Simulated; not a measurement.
**Ba2SrIrO6: a trial structure relaxed**

Aim: relax Ba2SrIrO6 from this start, structure reported for this formula (R-3m, No. 166), and see where it ends.

Computed with an electronic-structure code (DFT PBE, scalar-relativistic, plane waves, PAW, unless a step's input says otherwise).

## Step 1: The system as given

It takes space group R-3m (No. 166, trigonal). The conventional cell has a = 6.069 Å, b = 6.069 Å, c = 14.704 Å, α = 90.00°, β = 90.00°, γ = 120.00°. Ba (site symmetry 3m) is surrounded by 12 O at 3.01 to 3.04 Å. Sr (site symmetry -3m) has 6 O at 2.38 Å in its first shell of neighbours. Around Ir (site symmetry -3m) lie 6 O at 1.90 Å. O (site symmetry m) is surrounded by 1 Ir at 1.90 Å and 1 Sr at 2.38 Å.

Structure file:

```
CELL_PARAMETERS angstrom
3.03433 1.75187 4.90147
-3.03433 1.75187 4.90147
0.00000 -3.50374 4.90147
ATOMIC_POSITIONS crystal
Ba 0.74950 0.74950 0.74950
Ba 0.25050 0.25050 0.25050
Sr 0.00000 0.00000 0.00000
Ir 0.50000 0.50000 0.50000
O 0.27780 0.27780 0.72530
O 0.27780 0.72530 0.27780
O 0.72530 0.27780 0.27780
O 0.72220 0.72220 0.27470
O 0.27470 0.72220 0.72220
O 0.72220 0.27470 0.72220
```

## Step 2: Probe: one point at the start

Contents of input.yaml:

```yaml
crystal:
  lattice:
    - [3.0343308079, 1.7518717087, 4.9014698779]
    - [-3.0343308079, 1.7518717087, 4.9014698779]
    - [0.0, -3.5037434175, 4.9014698779]
  atoms:
    - { symbol: Ba, position: [0.7495, 0.7495, 0.7495] }
    - { symbol: Ba, position: [0.2505, 0.2505, 0.2505] }
    - { symbol: Sr, position: [0.0, 0.0, 0.0] }
    - { symbol: Ir, position: [0.5, 0.5, 0.5], spin: 1.0 }
    - { symbol: O, position: [0.2778, 0.2778, 0.7253] }
    - { symbol: O, position: [0.2778, 0.7253, 0.2778] }
    - { symbol: O, position: [0.7253, 0.2778, 0.2778] }
    - { symbol: O, position: [0.7222, 0.7222, 0.2747] }
    - { symbol: O, position: [0.2747, 0.7222, 0.7222] }
    - { symbol: O, position: [0.7222, 0.2747, 0.7222] }
basis:
  ecutwfc: 420
kpoints:
  mp_grid: { grid: [6, 6, 6] }
hamiltonian:
  xc: pbe
scf:
  occupations: { method: gaussian, width: 0.1 }
  lower_state_search: "off"
output:
  forces: true
  stress: true
  eigenvalues: true
  populations: true
magnetization:
  spin_polarized: true
```

Started as:

```
dft run input.yaml --threads 1 --pin off --max-ram 2560MiB --backend cpu --events-out ev --progress --plain --runs-dir out
```

The log of the run, shortened:

```text
[...]
SCF converged after 15 iterations
Magnetization: 2.8302 μB (42.9151 up, 40.0849 down)
Absolute magnetization: 2.8923 μB (∫|ρ↑−ρ↓|, with the PAW one-centre terms)
Spin contamination: 0.0051 ħ² per cell (⟨S²⟩ above its minimum at these occupations)
[...]
Free energy (F): -30788.869800 eV
[...]
E sigma→0 (E₀):  -30788.863531 eV
Entropy (-TS):   -0.012537 eV (-1.254 meV/atom)
Fermi energy:    10.250813 eV
[...]
--- Forces (eV/Å), atoms counted from 1 ---
  atom   1  Ba     0.00000000    -0.00000000     0.04367027
  atom   2  Ba     0.00000000     0.00000000    -0.04367027
  atom   3  Sr     0.00000000     0.00000000     0.00000000
  atom   4  Ir     0.00000000     0.00000000    -0.00000000
  atom   5  O      0.00000000    -0.75015744    -0.74940018
  atom   6  O     -0.64965540     0.37507872    -0.74940018
  atom   7  O      0.64965540     0.37507872    -0.74940018
  atom   8  O     -0.00000000     0.75015744     0.74940018
[...]
--- Stress (GPa, compression-positive) ---
        4.573821       0.000000       0.000000
        0.000000       4.573821      -0.000000
        0.000000      -0.000000       6.192730
  P = ⅓ Tr σ = 5.1135 GPa (51.135 kbar)
--- Band table (eV; the first three rows and the last of 64) ---
[...]
--- Löwdin populations: 10 sites ---
  site symbol       q [e]    m [muB]
     0     Ba      8.2638     0.0258
     1     Ba      8.2638     0.0258
     2     Sr      8.2884    -0.0019
     3     Ir     15.0812     1.4002
     4      O      7.0037     0.2152
     5      O      7.0037     0.2152
     6      O      7.0037     0.2152
     7      O      7.0037     0.2152
     8      O      7.0037     0.2152
     9      O      7.0037     0.2152
  spilling = 0.013020 (of n_electrons = 83.000000)
```

It took 65 s on 1 thread of Arm Neoverse V1, shared host; peak memory 0.7 GiB.

Site by site:

```tsv
atom	moment in the atom's sphere (μB)	Löwdin electrons
Ba1	0.02	8.26
Ba2	0.02	8.26
Sr3	0.00	8.29
Ir4	1.06	15.08
O5	0.15	7.00
O6	0.15	7.00
O7	0.15	7.00
O8	0.15	7.00
O9	0.15	7.00
O10	0.15	7.00
```

The Löwdin counts miss 1.08 of the 83 electrons, which the atomic orbitals do not span, so they are no charges.

From the probe: pressure 5.1 GPa, largest force 1.06 eV/Å, gap on this mesh none (metal). Stress or forces are large, so a loose relaxation on a coarse mesh comes first.

## Step 3: Rough relaxation on the coarse mesh

Contents of input.yaml:

```yaml
crystal:
  lattice:
    - [3.0343308079, 1.7518717087, 4.9014698779]
    - [-3.0343308079, 1.7518717087, 4.9014698779]
    - [0.0, -3.5037434175, 4.9014698779]
  atoms:
    - { symbol: Ba, position: [0.7495, 0.7495, 0.7495] }
    - { symbol: Ba, position: [0.2505, 0.2505, 0.2505] }
    - { symbol: Sr, position: [0.0, 0.0, 0.0] }
    - { symbol: Ir, position: [0.5, 0.5, 0.5], spin: 1.16 }
    - { symbol: O, position: [0.2778, 0.2778, 0.7253], spin: 0.17 }
    - { symbol: O, position: [0.2778, 0.7253, 0.2778], spin: 0.17 }
    - { symbol: O, position: [0.7253, 0.2778, 0.2778], spin: 0.17 }
    - { symbol: O, position: [0.7222, 0.7222, 0.2747], spin: 0.17 }
    - { symbol: O, position: [0.2747, 0.7222, 0.7222], spin: 0.17 }
    - { symbol: O, position: [0.7222, 0.2747, 0.7222], spin: 0.17 }
basis:
  ecutwfc: 420
kpoints:
  mp_grid: { grid: [6, 6, 6] }
hamiltonian:
  xc: pbe
scf:
  occupations: { method: gaussian, width: 0.1 }
  lower_state_search: "off"
output:
  forces: true
  stress: true
  eigenvalues: true
  populations: true
magnetization:
  spin_polarized: true
relax:
  adjacent_minimum: "off"
  f_tol: 0.04
  max_steps: 70
  cell: { stress_tol: 0.4 }
```

Started as:

```
dft run input.yaml --threads 1 --pin off --max-ram 2560MiB --backend cpu --events-out ev --progress --plain --runs-dir out
```

The log of the run:

```text
Warning: RAYON_NUM_THREADS=1 ignored (pool sized by the plan → 1); use --threads N
Engine: dft, aarch64-unknown-linux-gnu
Pseudopotentials: kind: paw
Pseudopotential: Ba, paw, valence charge 10, recommended cutoff 420 eV (normal), Ba.paw
Pseudopotential: Sr, paw, valence charge 10, recommended cutoff 420 eV (normal), Sr.paw
Pseudopotential: Ir, paw, valence charge 17, recommended cutoff 420 eV (normal), Ir.paw
Pseudopotential: O, paw, valence charge 6, recommended cutoff 420 eV (normal), O.paw
Functional definition: PBE
  parameter kappa = 0.804
  parameter beta = 0.06672455060314922
  exchange = pbe_x(kappa = kappa, mu = beta*pi^2/3)
  correlation = pbe_c(beta = beta)
Crystal: 10 atoms, lattice volume = 156.330 Å³
Basis set: ecut = 420 eV, 3077 PW (Γ), exchange–correlation on 90×90×90 points (8 copies of the dense FFT grid, shifted against one another)
Bands: 53, of which v1, the nominal top of the filled ones, is band 42 counted from 1 (41 counted from 0)
Symmetry: 12 space group operations
Space group: R-3m (ITA 166), of the structure as read, at distance tolerance 5.4e-5 Å
Magnetic group: BNS 166.97 (UNI 1327), of the structure as read, at distance tolerance 5.4e-5 Å
k-points: 32 of 216
Non-local potential: Ba, projectors of the file, l = 0: 3, l = 1: 2, l = 2: 2, l = 3: 2
Non-local potential: Sr, projectors of the file, l = 0: 3, l = 1: 2, l = 2: 2
Non-local potential: Ir, projectors of the file, l = 0: 3, l = 1: 2, l = 2: 2, l = 3: 1
Non-local potential: O, projectors of the file, l = 0: 2, l = 1: 2, l = 2: 1
PAW form: soft (Blöchl's): semilocal exchange-correlation on the pseudo side does not see the compensation charge
PAW one-centre angular grid: Ba, 194 points (default); XC on 64 Gauss nodes
PAW one-centre angular grid: Sr, 110 points (default); XC on 64 Gauss nodes
PAW one-centre angular grid: Ir, 590 points (default); XC on 64 Gauss nodes
PAW one-centre angular grid: O, 110 points (default); XC on 64 Gauss nodes
Initial density: superposition of atomic densities (chi_scale 0.1, normalization cell, long waves kept (reshape's long-wave potential 0.02 eV rms))
Starting moments: Σ|m| = 2.18 μB on 7 of 10 sites
Initial wavefunctions: pseudopotential atomic-orbital guess
Functional: x = pbe(κ = 0.804, μ = 0.2195149727645171), c = pbe(β = 0.06672455060314922)
SCF iter   1: F=—  HF=-30805.358204 eV  |F-HF|=—  |Δ(HF+E_count)|=         —  Δρ=9.35e-2 (↑9.35e-2 ↓6.34e-2)  dr2=1.20e2  dr2_m=5.63e-1  M=0.462 μB ∫|m|=0.505 μB  β_m=0.30  ethr=3.10e-3  ⟨swp⟩=14.8  Hψ=20329  notcnv=0
preconditioner: auto → Kerker (q_TF=auto, 2.455 Å⁻¹)  [metal: Δε(μ)=0.001 eV  Ē_g=12.632 eV  σ=0.100 eV  W_gap=0.01  n_scr=50 (ndim 8)  ℏωp=24.7 eV  f_vac=0.000  D(μ)=5.47/eV (n_scr^D=50)]
spin=Collinear: Kerker preconditioning applied to the charge; magnetization (m = ρ↑ − ρ↓) channel mixes plain (no charge-response kernel on spin).
SCF iter   2: F=—  HF=-30793.116459 eV  |F-HF|=—  |Δ(HF+E_count)|=    1.22e1  Δρ=3.51e-2 (↑3.51e-2 ↓3.05e-2)  dr2=2.14e1  dr2_m=1.00e-1  M=1.300 μB ∫|m|=1.310 μB  β_m=0.30  ethr=3.10e-3  ⟨swp⟩=4.7  Hψ=9282  notcnv=0  defer=181
SCF iter   3: F=—  HF=-30789.993936 eV  |F-HF|=—  |Δ(HF+E_count)|=    3.12e0  Δρ=1.85e-2 (↑1.85e-2 ↓1.60e-2)  dr2=4.63e0  dr2_m=5.03e-2  M=1.575 μB ∫|m|=1.584 μB  β_m=0.30  ethr=3.10e-3  ⟨swp⟩=7.0  Hψ=9338  notcnv=0  defer=166
SCF iter   4: F=—  HF=-30789.112416 eV  |F-HF|=—  |Δ(HF+E_count)|=   8.82e-1  Δρ=1.70e-2 (↑1.70e-2 ↓1.40e-2)  dr2=1.72e0  dr2_m=4.07e-2  M=1.818 μB ∫|m|=1.828 μB  β_m=1.00  ethr=3.10e-3  ⟨swp⟩=6.8  Hψ=11161  notcnv=0  defer=177
SCF iter   5: F=—  HF=-30788.803600 eV  |F-HF|=—  |Δ(HF+E_count)|=   3.09e-1  Δρ=8.91e-3 (↑7.10e-3 ↓8.91e-3)  dr2=1.58e-1  dr2_m=4.68e-2  M=2.159 μB ∫|m|=2.186 μB  β_m=1.00  ethr=2.07e-3  ⟨swp⟩=4.5  Hψ=6914  notcnv=0  defer=173
SCF iter   6: F=—  HF=-30788.865197 eV  |F-HF|=—  |Δ(HF+E_count)|=   6.16e-2  Δρ=6.39e-3 (↑3.04e-3 ↓6.39e-3)  dr2=2.01e-1  dr2_m=1.97e-2  M=2.450 μB ∫|m|=2.486 μB  β_m=1.00  ethr=1.91e-4  ⟨swp⟩=4.9  Hψ=6936  notcnv=0  defer=170
SCF iter   7: F=—  HF=-30788.844529 eV  |F-HF|=—  |Δ(HF+E_count)|=   2.07e-2  Δρ=3.26e-3 (↑1.90e-3 ↓3.26e-3)  dr2=1.47e-2  dr2_m=6.42e-3  M=2.642 μB ∫|m|=2.686 μB  β_m=1.00  ethr=1.91e-4  ⟨swp⟩=4.3  Hψ=5623  notcnv=0  defer=174
SCF iter   8: F=—  HF=-30788.855895 eV  |F-HF|=—  |Δ(HF+E_count)|=   1.14e-2  Δρ=1.45e-3 (↑1.45e-3 ↓9.83e-4)  dr2=6.39e-3  dr2_m=1.35e-3  M=2.721 μB ∫|m|=2.771 μB  β_m=0.30  ethr=1.78e-5  ⟨swp⟩=2.2  Hψ=6521  notcnv=0  defer=173
Mixer restart at iter 8: flushing history
spin-set hold released at iteration 8 (site moments contracting): the magnetisation degrees of freedom join the quasi-Newton model from the next iteration; the mixer history was flushed
SCF iter   9: F=—  HF=-30788.861600 eV  |F-HF|=—  |Δ(HF+E_count)|=   5.70e-3  Δρ=1.24e-3 (↑1.24e-3 ↓8.90e-4)  dr2=1.87e-3  dr2_m=1.44e-3  M=2.742 μB ∫|m|=2.793 μB  β_m=0.65  ethr=7.69e-6  ⟨swp⟩=1.3  Hψ=3366  notcnv=0  defer=173
SCF iter  10: F=—  HF=-30788.869217 eV  |F-HF|=—  |Δ(HF+E_count)|=   7.62e-3  Δρ=6.95e-4 (↑6.47e-4 ↓6.95e-4)  dr2=7.92e-4  dr2_m=4.43e-4  M=2.796 μB ∫|m|=2.852 μB  β_m=0.69  ethr=2.25e-6  ⟨swp⟩=2.1  Hψ=5829  notcnv=0  defer=173
SCF iter  11: F=—  HF=-30788.869566 eV  |F-HF|=—  |Δ(HF+E_count)|=   3.49e-4  Δρ=3.50e-4 (↑2.91e-4 ↓3.50e-4)  dr2=1.89e-4  dr2_m=1.21e-4  M=2.821 μB ∫|m|=2.879 μB  β_m=0.82  ethr=9.54e-7  ⟨swp⟩=2.0  Hψ=5268  notcnv=0  defer=173
SCF iter  12: F=—  HF=-30788.869623 eV  |F-HF|=—  |Δ(HF+E_count)|=   5.69e-5  Δρ=6.41e-5 (↑3.90e-5 ↓6.41e-5)  dr2=1.68e-5  dr2_m=1.87e-6  M=2.829 μB ∫|m|=2.888 μB  β_m=0.85  ethr=2.28e-7  ⟨swp⟩=2.0  Hψ=5468  notcnv=0  defer=173
SCF iter  13: F=—  HF=-30788.869800 eV  |F-HF|=—  |Δ(HF+E_count)|=   1.77e-4  Δρ=1.46e-5 (↑1.32e-5 ↓1.46e-5)  dr2=3.44e-6  dr2_m=1.18e-8  M=2.830 μB ∫|m|=2.889 μB  β_m=0.93  ethr=2.03e-8  ⟨swp⟩=2.4  Hψ=5603  notcnv=0  defer=175
SCF iter  14: F=—  HF=-30788.869800 eV  |F-HF|=—  |Δ(HF+E_count)|=   5.57e-7  Δρ=5.25e-6 (↑4.41e-6 ↓5.25e-6)  dr2=2.25e-7  dr2_m=1.57e-8  M=2.830 μB ∫|m|=2.890 μB  β_m=0.96  ethr=4.15e-9  ⟨swp⟩=2.0  Hψ=4898  notcnv=0  defer=175
iter 15 did not close the SCF: its close was put off until two iterations running show no level that it waits for move by more than its bar (scf_convergence_deferred on its scf_iter line)
SCF iter  15: F=-30788.869800 eV  HF=-30788.869800 eV  |F-HF|=1.64e-9  |Δ(HF+E_count)|=   6.82e-8  Δρ=1.17e-6 (↑1.17e-6 ↓1.09e-6)  dr2=9.10e-9  dr2_m=1.28e-10  M=2.830 μB ∫|m|=2.890 μB  β_m=0.98  ethr=1.20e-10  ⟨swp⟩=17.0  Hψ=19869  notcnv=0
iter 16 did not close the SCF: its close was put off until two iterations running show no level that it waits for move by more than its bar (scf_convergence_deferred on its scf_iter line)
SCF iter  16: F=-30788.869800 eV  HF=-30788.869800 eV  |F-HF|=2.66e-10  |Δ(HF+E_count)|=   3.52e-9  Δρ=2.43e-7 (↑2.27e-7 ↓2.43e-7)  dr2=4.48e-10  dr2_m=4.78e-12  M=2.830 μB ∫|m|=2.890 μB  β_m=0.99  ethr=1.10e-11  ⟨swp⟩=1.2  Hψ=8766  notcnv=0
SCF iter  17: F=-30788.869800 eV  HF=-30788.869800 eV  |F-HF|=0.00e0  |Δ(HF+E_count)|=  3.97e-10  Δρ=6.59e-8 (↑5.92e-8 ↓6.59e-8)  dr2=5.90e-11  dr2_m=3.45e-13  M=2.830 μB ∫|m|=2.890 μB  ethr=1.00e-12  ⟨swp⟩=1.0  Hψ=8358  notcnv=0
SCF 1 converged in 17 iterations: F = -30788.869800 eV  dr2 = 5.90e-11
relax step   1: F+E_penalty+E_count = -30788.86979952 eV  Δ(F+E_penalty+E_count) = +0.000e0 eV  max|allowed force component| = 7.501e-1 eV/Å  Δτ_max = 0.0000 Å  P = +5.114 GPa  Ω = 156.330 Å³  (17 SCF iters, dr2 threshold 1.00e-7 eV, accepted)
[... 17 lines left out ...]
relax step   2: F+E_penalty+E_count = -30788.97587048 eV  Δ(F+E_penalty+E_count) = -1.061e-1 eV  max|allowed force component| = 2.320e-1 eV/Å  Δτ_max = 0.0576 Å  P = -0.472 GPa  Ω = 161.845 Å³  energy of the carried Pulay correction = -1.565e-2 eV  (8 SCF iters, dr2 threshold 1.00e-6 eV, accepted)
[... 18 lines left out ...]
relax step   3: F+E_penalty+E_count = -30788.98678600 eV  Δ(F+E_penalty+E_count) = -1.092e-2 eV  max|allowed force component| = 1.792e-1 eV/Å  Δτ_max = 0.0888 Å  P = -0.521 GPa  Ω = 161.332 Å³  energy of the carried Pulay correction = -1.421e-2 eV  (10 SCF iters, dr2 threshold 1.00e-6 eV, accepted)
[... 15 lines left out ...]
relax step   4: F+E_penalty+E_count = -30789.00364967 eV  Δ(F+E_penalty+E_count) = -1.686e-2 eV  max|allowed force component| = 1.033e-2 eV/Å  Δτ_max = 0.0405 Å  P = +0.044 GPa  Ω = 160.633 Å³  energy of the carried Pulay correction = -1.225e-2 eV  (8 SCF iters, dr2 threshold 1.00e-6 eV, accepted)
[... 10 lines left out ...]
relax step   5: F+E_penalty+E_count = -30789.01820258 eV  Δ(F+E_penalty+E_count) = -1.455e-2 eV  max|allowed force component| = 1.009e-2 eV/Å  Δτ_max = 0.0000 Å  P = +0.197 GPa  Ω = 160.633 Å³  stress off target by 2.28e-1 GPa  SCF on the basis re-selected at this cell (its energy is not comparable with the rows above)  (5 SCF iters)
basis re-selected at this cell: Δ(F+E_penalty+E_count) = -1.455e-2 eV, ΔP = +0.153 GPa vs the last step (what re-selecting the basis moved, of the pressure what is left beyond the Pulay correction that the steps carried, after the strain that the cell walked since its last selection, with what the two solves' SCF thresholds leave and, on support functions, any second-order correction that the steps lacked; it is no measure of the basis error at this ecutwfc). This SCF's stress stands 2.28e-1 GPa from its target on what of the cell is left free (relax.cell.stress_tol is 4.00e-1 GPa) and its largest allowed force component is 1.01e-2 eV/Å (relax.f_tol is 4.00e-2 eV/Å): within both
SCF converged after 5 iterations
Magnetization: 2.8833 μB (42.9416 up, 40.0584 down)
Absolute magnetization: 2.9498 μB (∫|ρ↑−ρ↓|, with the PAW one-centre terms)
Spin contamination: 0.0056 ħ² per cell (⟨S²⟩ above its minimum at these occupations)
Per-site moments (μB) at R_I (Å): [(0.019679875611364247, 1.2611144946615434), (0.019679875611364046, 1.2611144946615434), (0.001163108367445346, 0.9802503227457359), (1.1029908293583555, 0.7994995790670125), (0.15936868244206948, 0.799499579067013), (0.1593686824420694, 0.7994995790670125), (0.1593686824420693, 0.7994995790670125), (0.15936868244206956, 0.7994995790670132), (0.15936868244206928, 0.7994995790670125), (0.1593686824420693, 0.7994995790670125)]
Free energy (F): -30789.018203 eV
Harris-Foulkes:  -30789.018203 eV  (|F-HF|=5.74e-9)
Internal energy: -30789.008362 eV  (E = F + TS)
E sigma→0 (E₀):  -30789.013282 eV
Entropy (-TS):   -0.009841 eV (-0.984 meV/atom)
Fermi energy:    9.707939 eV
--- Per-component energies (eV) ---
  E_band       = -417.923789
  E_kinetic    = 2250.529760
  E_local      = -5831.036417  (includes V_loc(G=0)·N_el)
  E_nonlocal   = 675.634290
  E_hartree    = 2170.699882
  E_xc         = -1222.310008
  E_vxc        = -1300.946191  (∫ρ·V_xc dr)
  E_paw        = -23314.520532  (= ΣΔE_a)
  E_vpaw       = -553.521509  (= ΣTr[D̂ρ^β])
  E_aug_tail   = 0.014537  (compensation charges beyond the density's cutoff)
  E_ewald      = -5518.019874
  E_smearing   = -0.009841  (= −TS)
  E_closure    = -0.000000  (closes the sum)
  Σ components = -30789.018203   (vs F -30789.018203, Δ=0.00e0)
--- Forces (eV/Å), atoms counted from 1 ---
  atom   1  Ba    -0.00000000    -0.00000000     0.00050626
  atom   2  Ba    -0.00000000     0.00000000    -0.00050626
  atom   3  Sr     0.00000000     0.00000000    -0.00000000
  atom   4  Ir     0.00000000     0.00000000    -0.00000000
  atom   5  O      0.00000000    -0.01008932    -0.00093515
  atom   6  O     -0.00873760     0.00504466    -0.00093515
  atom   7  O      0.00873760     0.00504466    -0.00093515
  atom   8  O      0.00000000     0.01008932     0.00093515
  atom   9  O     -0.00873760    -0.00504466     0.00093515
  atom  10  O      0.00873760    -0.00504466     0.00093515
  max |Σ_I F_I| component: 3.47e-18 eV/Å
--- Stress (GPa, compression-positive) ---
        0.227863       0.000000       0.000000
        0.000000       0.227863       0.000000
       -0.000000       0.000000       0.135251
  P = ⅓ Tr σ = 0.1970 GPa (1.970 kbar)
--- Band table (eV; the first three rows and the last of 64) ---
  k-point 0 ↑: bands = ["-84.9769", "-41.8394", "-41.8393", "-41.8393", "-22.8484", "-16.9808", "-16.8995", "-8.4194", "-7.7928", "-7.7928", "-7.7702", "-7.7674", "-7.7674", "-4.6508", "-4.6508", "-4.6480", "-2.4324", "-2.4324", "-2.4319", "-2.0358", "-2.0358", "-2.0357", "3.4249", "3.4249", "4.0298", "4.0326", "4.0326", "4.1607", "6.6790", "6.6823", "6.6823", "7.5945", "7.5945", "7.5973", "8.1384", "8.1423", "8.1423", "8.5369", "8.5387", "8.5387", "9.1995", "9.2002", "9.2002", "13.0040", "13.0040", "13.7043", "13.7043", "13.8722", "14.5781", "14.5781", "14.5814", "15.0549", "15.0549"]
[... 3 lines left out ...]
--- Relaxed structure (4 steps of the walk, 4 accepted, 1 SCFs on fresh bases) ---
  F+E_penalty+E_count = -30789.01820258 eV   max|allowed force component| = 1.009e-2 eV/Å   (the final SCF, on the basis selected at the relaxed cell)
  cell:  # Å, volume = 160.6329 Å³
    - [3.0494685152088863, 1.7606114681241831, 4.98649721500947]
    - [-3.0494685152088863, 1.7606114681241831, 4.98649721500947]
    - [3.2582039026859465e-34, -3.521222936299233, 4.98649721499151]
  atoms:
    - { symbol: Ba, position: [0.7501323397803655, 0.7501323397803655, 0.7501323397803655] }
    - { symbol: Ba, position: [0.24986766021963422, 0.24986766021963422, 0.24986766021963422] }
    - { symbol: Sr, position: [1.3158693081774797e-19, 2.4592670362494158e-19, 1.8875681721865105e-19] }
    - { symbol: Ir, position: [0.4999999999999999, 0.4999999999999999, 0.49999999999999983] }
    - { symbol: O, position: [0.2753898416351512, 0.2753898416351512, 0.7246848198072712] }
    - { symbol: O, position: [0.27538984163515123, 0.7246848198072713, 0.27538984163515123] }
    - { symbol: O, position: [0.7246848198072713, 0.27538984163515123, 0.27538984163515123] }
    - { symbol: O, position: [0.7246101583648485, 0.7246101583648485, 0.27531518019272866] }
    - { symbol: O, position: [0.2753151801927283, 0.7246101583648483, 0.7246101583648485] }
    - { symbol: O, position: [0.7246101583648483, 0.2753151801927283, 0.7246101583648485] }
--- Löwdin populations: 10 sites ---
  site symbol       q [e]    m [muB]
     0     Ba      8.2642     0.0240
     1     Ba      8.2642     0.0240
     2     Sr      8.2849    -0.0024
     3     Ir     15.1229     1.4308
     4      O      7.0007     0.2219
     5      O      7.0007     0.2219
     6      O      7.0007     0.2219
     7      O      7.0007     0.2219
     8      O      7.0007     0.2219
     9      O      7.0007     0.2219
  spilling = 0.012769 (of n_electrons = 83.000000)
```

Run time: 3.8 min. Hardware: 1 thread of Arm Neoverse V1, shared host; peak memory 0.74 GiB.

Relaxation path:

| step | energy from step 1 (eV/cell) | largest force component (eV/Å) | pressure (GPa) | volume (Å³) |
| --- | --- | --- | --- | --- |
| 1 | 0.0000 | 0.7501 | 5.11 | 156.33 |
| 2 | -0.1061 | 0.2320 | -0.47 | 161.85 |
| 3 | -0.1170 | 0.1792 | -0.52 | 161.33 |
| 4 | -0.1338 | 0.0103 | 0.04 | 160.63 |
| 5 | -0.1484 | 0.0101 | 0.20 | 160.63 |

Step 1 is the start. Step 5 repeats the geometry before it on a plane-wave basis chosen anew for that cell, so its energy need not be comparable with the rows above.

Lengths and angles in the start's conventional setting:

|  | before | after | change |
| --- | --- | --- | --- |
| a (Å) | 6.069 | 6.099 | +0.5 % |
| b (Å) | 6.069 | 6.099 | +0.5 % |
| c (Å) | 14.704 | 14.959 | +1.7 % |
| volume (Å³/atom) | 15.63 | 16.06 | +2.8 % |
| shortest distance (Å) | 1.900 | 1.938 | +2.0 % |
| space group (0.01 Å) | R-3m | Fm-3m | changed |

The run keeps the 12 symmetry operations of the start, so it could not have lowered the symmetry.

Site by site:

```tsv
atom	moment in the atom's sphere (μB)	Löwdin electrons
Ba1	0.02	8.26
Ba2	0.02	8.26
Sr3	0.00	8.28
Ir4	1.10	15.12
O5	0.16	7.00
O6	0.16	7.00
O7	0.16	7.00
O8	0.16	7.00
O9	0.16	7.00
O10	0.16	7.00
```

The Löwdin counts miss 1.06 of the 83 electrons, which the atomic orbitals do not span, so they are no charges.

(Continued in part 2 of 2.)
